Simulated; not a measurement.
# CH₄ClGeN: a spread of methods and bases

How do the results and run time of CH₄ClGeN respond when the settings are drawn wide?

Method: the settings change from run to run; program: unnamed code, Gaussian basis.

## 1. The relaxed structure

An earlier PBE0-D4 in a triple-zeta def2 set relaxation fixed the geometry.

8 atoms, charge 0, spin multiplicity 1.

Atoms are counted from 1 here; the program's logs count them from 0.

Bond lengths: N1–C2 1.250 Å, N1–H5 1.019 Å, C2–Cl3 1.756 Å, C2–Ge4 1.976 Å, Ge4–H6 1.532 Å, Ge4–H7 1.537 Å, Ge4–H8 1.532 Å. Angles: C2–N1–H5 111.1°, N1–C2–Cl3 118.0°, N1–C2–Ge4 129.4°, Cl3–C2–Ge4 112.6°, C2–Ge4–H6 108.7°, C2–Ge4–H7 106.5°, C2–Ge4–H8 108.7°, H6–Ge4–H7 111.1°, H6–Ge4–H8 110.7°, H7–Ge4–H8 111.1°.

## 2. HSE06/def2-TZVPD

This run has atoms shaken by 0.03 Å.

Input file in.yaml:

```yaml
crystal:
  periodic: [false, false, false]
  atoms:
    - {symbol: N, position_ang: [1.761828, 0.469026, -0.661701]}
    - {symbol: C, position_ang: [0.920089, 0.014492, 0.253008]}
    - {symbol: Cl, position_ang: [1.572076, -0.326076, 1.820068]}
    - {symbol: Ge, position_ang: [-1.013188, -0.217238, 0.079827]}
    - {symbol: H, position_ang: [1.351815, 0.802205, -1.481355]}
    - {symbol: H, position_ang: [-1.695526, 0.531809, 1.113361]}
    - {symbol: H, position_ang: [-1.404445, 0.212792, -1.332115]}
    - {symbol: H, position_ang: [-1.283045, -1.761688, 0.254023]}
basis:
  gaussian: {orbitals: def2-TZVPD}
hamiltonian: {xc: {name: HSE06}}
```

Command:

```sh
> dft run in.yaml --threads 4 --pin off --events-out ev --progress --plain --max-ram 10444MiB
```

Standard output:

```text
Functional definition: HSE06
  name "HSE06"
  cite "Heyd, Scuseria & Ernzerhof, J. Chem. Phys. 118, 8207 (2003) doi:10.1063/1.1564060"
  cite "Krukau, Vydrov, Izmaylov & Scuseria, J. Chem. Phys. 125, 224106 (2006) doi:10.1063/1.2404663"
  cite "Heyd & Scuseria, J. Chem. Phys. 120, 7274 (2004) doi:10.1063/1.1668634"
  cite "Ernzerhof & Perdew, J. Chem. Phys. 109, 3313 (1998) doi:10.1063/1.476928"
  cite "Perdew, Burke & Ernzerhof, Phys. Rev. Lett. 77, 3865 (1996) doi:10.1103/PhysRevLett.77.3865"
  parent pbe
  parameter a = 0.25
  parameter omega = 0.11/bohr
  # The whole range is PBE's own exchange, as in plane waves. The composition of these papers is wPBEh.
  exchange = pbe_x - a*pbe_x_sr(omega) + a*exact_x_sr(omega)
  correlation = pbe_c
1291 factors; their error is unknown
134 factors; integrals over basis functions are off by at most 6.7e-6 eV
mean field evaluation 1: about -71611.4139 eV, gradient 5.9e1 eV
mean field evaluation 2: about -71578.6811 eV, gradient 1.2e2 eV
mean field evaluation 4: about -71617.7996 eV, gradient 1.7e1 eV
mean field evaluation 8: about -71618.4104 eV, gradient 2.7e-1 eV
mean field evaluation 16: about -71618.6731 eV, gradient 1.4e-4 eV
mean field -71618.67305412 eV, -2631.9376898586 hartree, gradient 2.8e-5 eV, S^2 0.000000; 0 other end points of the search recorded, 0 dependent functions left out
reference -71618.67311154 eV, -2631.9376919690 hartree; 33, 33 occupied and 177, 177 virtual orbitals, 1291 factors
Total energy: -71618.67311154 eV, -2631.9376919690 hartree
```

Wall time 2.1 s (4 threads of Intel Xeon Platinum 8488C, shared host); peak memory 0.48 GiB.

## 3. wB97X-V/cc-pVTZ

This run has multiplicity 3, the search for lower states set to light.

Input file in.yaml:

```yaml
crystal:
  periodic: [false, false, false]
  atoms:
    - {symbol: N, position_ang: [1.745091, 0.562221, -0.601114]}
    - {symbol: C, position_ang: [0.933508, 0.097741, 0.228920]}
    - {symbol: Cl, position_ang: [1.541647, -0.346220, 1.815154]}
    - {symbol: Ge, position_ang: [-1.004947, -0.232252, 0.038325]}
    - {symbol: H, position_ang: [1.283328, 0.783499, -1.482633]}
    - {symbol: H, position_ang: [-1.750571, 0.602145, 1.084289]}
    - {symbol: H, position_ang: [-1.383823, 0.201733, -1.386833]}
    - {symbol: H, position_ang: [-1.272032, -1.725867, 0.248094]}
basis:
  gaussian: {orbitals: cc-pVTZ}
magnetization: {spin_polarized: true, initial_magnetization: 2}
hamiltonian: {xc: {name: wB97X-V}}
scf: {lower_state_search: light}
```

The command is unchanged.

Standard output:

```text
Functional definition: wB97X-V
  name "wB97X-V"
  cite "Mardirossian & Head-Gordon, Phys. Chem. Chem. Phys. 16, 9904 (2014) doi:10.1039/C3CP54374A"
  cite "Becke, J. Chem. Phys. 107, 8554 (1997) doi:10.1063/1.475007"
  cite "Vydrov & Van Voorhis, J. Chem. Phys. 133, 244103 (2010) doi:10.1063/1.3521275"
  parameter omega = 0.3/bohr
  parameter cx = 0.167
  parameter cx1 = 0.603
  parameter cx2 = 1.194
  parameter css0 = 0.556
  parameter css1 = -0.257
  parameter cos0 = 1.219
  parameter cos1 = -1.850
  parameter b = 6.0
  parameter c = 0.01
  exchange = spin_sum(e_x_unif_sr(omega)*poly(b97_u_x, 1 - cx, cx1, cx2)) + cx*exact_x_sr(omega) + exact_x_lr(omega)
  correlation = spin_sum(e_c_pw_same_spin*poly(b97_u_same, css0, css1))
      + integral(e_c_pw_opposite_spin*poly(b97_u_opposite, cos0, cos1)) + vv10(b, c)
1274 factors; their error is unknown
261 factors; integrals over basis functions are off by at most 2.2e-5 eV
mean field evaluation 1: about -71617.3529 eV, gradient 3.3e1 eV
mean field evaluation 2: about -71615.2804 eV, gradient 4.1e1 eV
mean field evaluation 4: about -71622.1951 eV, gradient 2.8e0 eV
mean field evaluation 8: about -71622.3299 eV, gradient 1.7e-1 eV
mean field evaluation 16: about -71622.5125 eV, gradient 3.0e-3 eV
mean field evaluation 32: about -71622.3873 eV, gradient 9.3e-1 eV
mean field -71622.51246811 eV, -2632.0787857205 hartree, gradient 2.7e-5 eV, S^2 2.009375; 2 other end points of the search recorded, 0 dependent functions left out
reference -71622.51246625 eV, -2632.0787856520 hartree; 34, 32 occupied and 159, 161 virtual orbitals, 1274 factors
Total energy: -71622.51246625 eV, -2632.0787856520 hartree
```

It took 19 s on 4 threads of Intel Xeon Platinum 8488C, shared host; peak memory 1.3 GiB.

⟨S²⟩ 2.009.

## 4. wB97X-V/cc-pVTZ

in.yaml, as its differences from that of step 3:

```diff
@@ -13,4 +13,3 @@
   gaussian: {orbitals: cc-pVTZ}
-magnetization: {spin_polarized: true, initial_magnetization: 2}
 hamiltonian: {xc: {name: wB97X-V}}
-scf: {lower_state_search: light}
+output: {forces: true}
```

The command is unchanged.

Standard output:

```text
Functional definition: wB97X-V
  name "wB97X-V"
  cite "Mardirossian & Head-Gordon, Phys. Chem. Chem. Phys. 16, 9904 (2014) doi:10.1039/C3CP54374A"
  cite "Becke, J. Chem. Phys. 107, 8554 (1997) doi:10.1063/1.475007"
  cite "Vydrov & Van Voorhis, J. Chem. Phys. 133, 244103 (2010) doi:10.1063/1.3521275"
  parameter omega = 0.3/bohr
  parameter cx = 0.167
  parameter cx1 = 0.603
  parameter cx2 = 1.194
  parameter css0 = 0.556
  parameter css1 = -0.257
  parameter cos0 = 1.219
  parameter cos1 = -1.850
  parameter b = 6.0
  parameter c = 0.01
  exchange = spin_sum(e_x_unif_sr(omega)*poly(b97_u_x, 1 - cx, cx1, cx2)) + cx*exact_x_sr(omega) + exact_x_lr(omega)
  correlation = spin_sum(e_c_pw_same_spin*poly(b97_u_same, css0, css1))
      + integral(e_c_pw_opposite_spin*poly(b97_u_opposite, cos0, cos1)) + vv10(b, c)
1274 factors; their error is unknown
261 factors; integrals over basis functions are off by at most 2.2e-5 eV
mean field evaluation 1: about -71623.0577 eV, gradient 4.4e1 eV
mean field evaluation 2: about -71622.0405 eV, gradient 5.0e1 eV
mean field evaluation 4: about -71626.7204 eV, gradient 2.4e0 eV
mean field evaluation 8: about -71626.7369 eV, gradient 5.8e-2 eV
mean field evaluation 16: about -71626.9144 eV, gradient 6.2e-5 eV
mean field -71626.91442441 eV, -2632.2405546309 hartree, gradient 3.0e-5 eV, S^2 0.000000; 0 other end points of the search recorded, 0 dependent functions left out
the calculation of the forces begins
reference -71626.91442249 eV, -2632.2405545600 hartree; 33, 33 occupied and 160, 160 virtual orbitals, 1274 factors
Total energy: -71626.91442249 eV, -2632.2405545600 hartree
Atom 0 at     1.745091     0.562221    -0.601114 Å, force     0.194539     0.082753    -0.119374 eV/Å
Atom 1 at     0.933508     0.097741     0.228920 Å, force    -0.262754    -0.036487    -0.048722 eV/Å
Atom 2 at     1.541647    -0.346220     1.815154 Å, force     0.083901    -0.043348     0.168809 eV/Å
Atom 3 at    -1.004947    -0.232252     0.038325 Å, force    -0.073124    -0.007324    -0.021495 eV/Å
Atom 4 at     1.283328     0.783499    -1.482633 Å, force    -0.035961    -0.012150     0.013418 eV/Å
Atom 5 at    -1.750571     0.602145     1.084289 Å, force     0.049292    -0.044840    -0.058115 eV/Å
Atom 6 at    -1.383823     0.201733    -1.386833 Å, force     0.021415    -0.023266     0.076999 eV/Å
Atom 7 at    -1.272032    -1.725867     0.248094 Å, force     0.022692     0.084664    -0.011520 eV/Å
Dipole moment:    -0.530598    -0.011160    -0.272875 e Å
```

Run time: 5 s. Hardware: 4 threads of Intel Xeon Platinum 8488C, shared host; peak memory 0.7 GiB.

Largest force 0.270 eV/Å, dipole 2.87 D.

## 5. BHLYP/aug-cc-pVDZ

This run has the search for lower states set to light.

in.yaml, as its differences from that of step 4:

```diff
@@ -12,4 +12,5 @@
 basis:
-  gaussian: {orbitals: cc-pVTZ}
-hamiltonian: {xc: {name: wB97X-V}}
+  gaussian: {orbitals: aug-cc-pVDZ}
+hamiltonian: {xc: {name: BHLYP}}
+scf: {lower_state_search: light}
 output: {forces: true}
```

Launched as before.

Standard output:

```text
Functional definition: BHLYP
  name "BHLYP"
  cite "Becke, J. Chem. Phys. 98, 1372 (1993) doi:10.1063/1.464304"
  cite "Becke, Phys. Rev. A 38, 3098 (1988) doi:10.1103/PhysRevA.38.3098"
  cite "Lee, Yang & Parr, Phys. Rev. B 37, 785 (1988) doi:10.1103/PhysRevB.37.785"
  parameter a = 0.5
  exchange = (1 - a)*b88_x + a*exact_x
  correlation = lyp_c
1478 factors; integrals over basis functions are off by at most 6.9e-4 eV
mean field evaluation 1: about -71625.1927 eV, gradient 4.5e1 eV
mean field evaluation 2: about -71622.0679 eV, gradient 5.7e1 eV
mean field evaluation 4: about -71629.6487 eV, gradient 3.8e0 eV
mean field evaluation 8: about -71629.6993 eV, gradient 2.1e-1 eV
mean field evaluation 16: about -71629.6995 eV, gradient 2.0e-5 eV
mean field -71629.69951313 eV, -2632.3429047534 hartree, gradient 2.0e-5 eV, S^2 0.000000; 0 other end points of the search recorded, 0 dependent functions left out
the calculation of the forces begins
reference -71629.69972572 eV, -2632.3429125658 hartree; 33, 33 occupied and 112, 112 virtual orbitals, 1478 factors
Total energy: -71629.69972572 eV, -2632.3429125658 hartree
Atom 0 at     1.745091     0.562221    -0.601114 Å, force    -0.137481     0.017946    -0.128906 eV/Å
Atom 1 at     0.933508     0.097741     0.228920 Å, force    -0.062348     0.108800    -0.339006 eV/Å
Atom 2 at     1.541647    -0.346220     1.815154 Å, force     0.175905    -0.075904     0.312287 eV/Å
Atom 3 at    -1.004947    -0.232252     0.038325 Å, force    -0.198336    -0.019633    -0.058895 eV/Å
Atom 4 at     1.283328     0.783499    -1.482633 Å, force     0.102370    -0.051777     0.203172 eV/Å
Atom 5 at    -1.750571     0.602145     1.084289 Å, force     0.060840    -0.047368    -0.060022 eV/Å
Atom 6 at    -1.383823     0.201733    -1.386833 Å, force     0.026772    -0.023733     0.081363 eV/Å
Atom 7 at    -1.272032    -1.725867     0.248094 Å, force     0.032279     0.091670    -0.009992 eV/Å
Dipole moment:    -0.565824    -0.019564    -0.269629 e Å
```

Run time: 2.5 s. Hardware: 4 threads of Intel Xeon Platinum 8488C, shared host; peak memory 0.43 GiB.

Largest force 0.366 eV/Å, dipole 3.01 D.

[end of part 1 of 2]
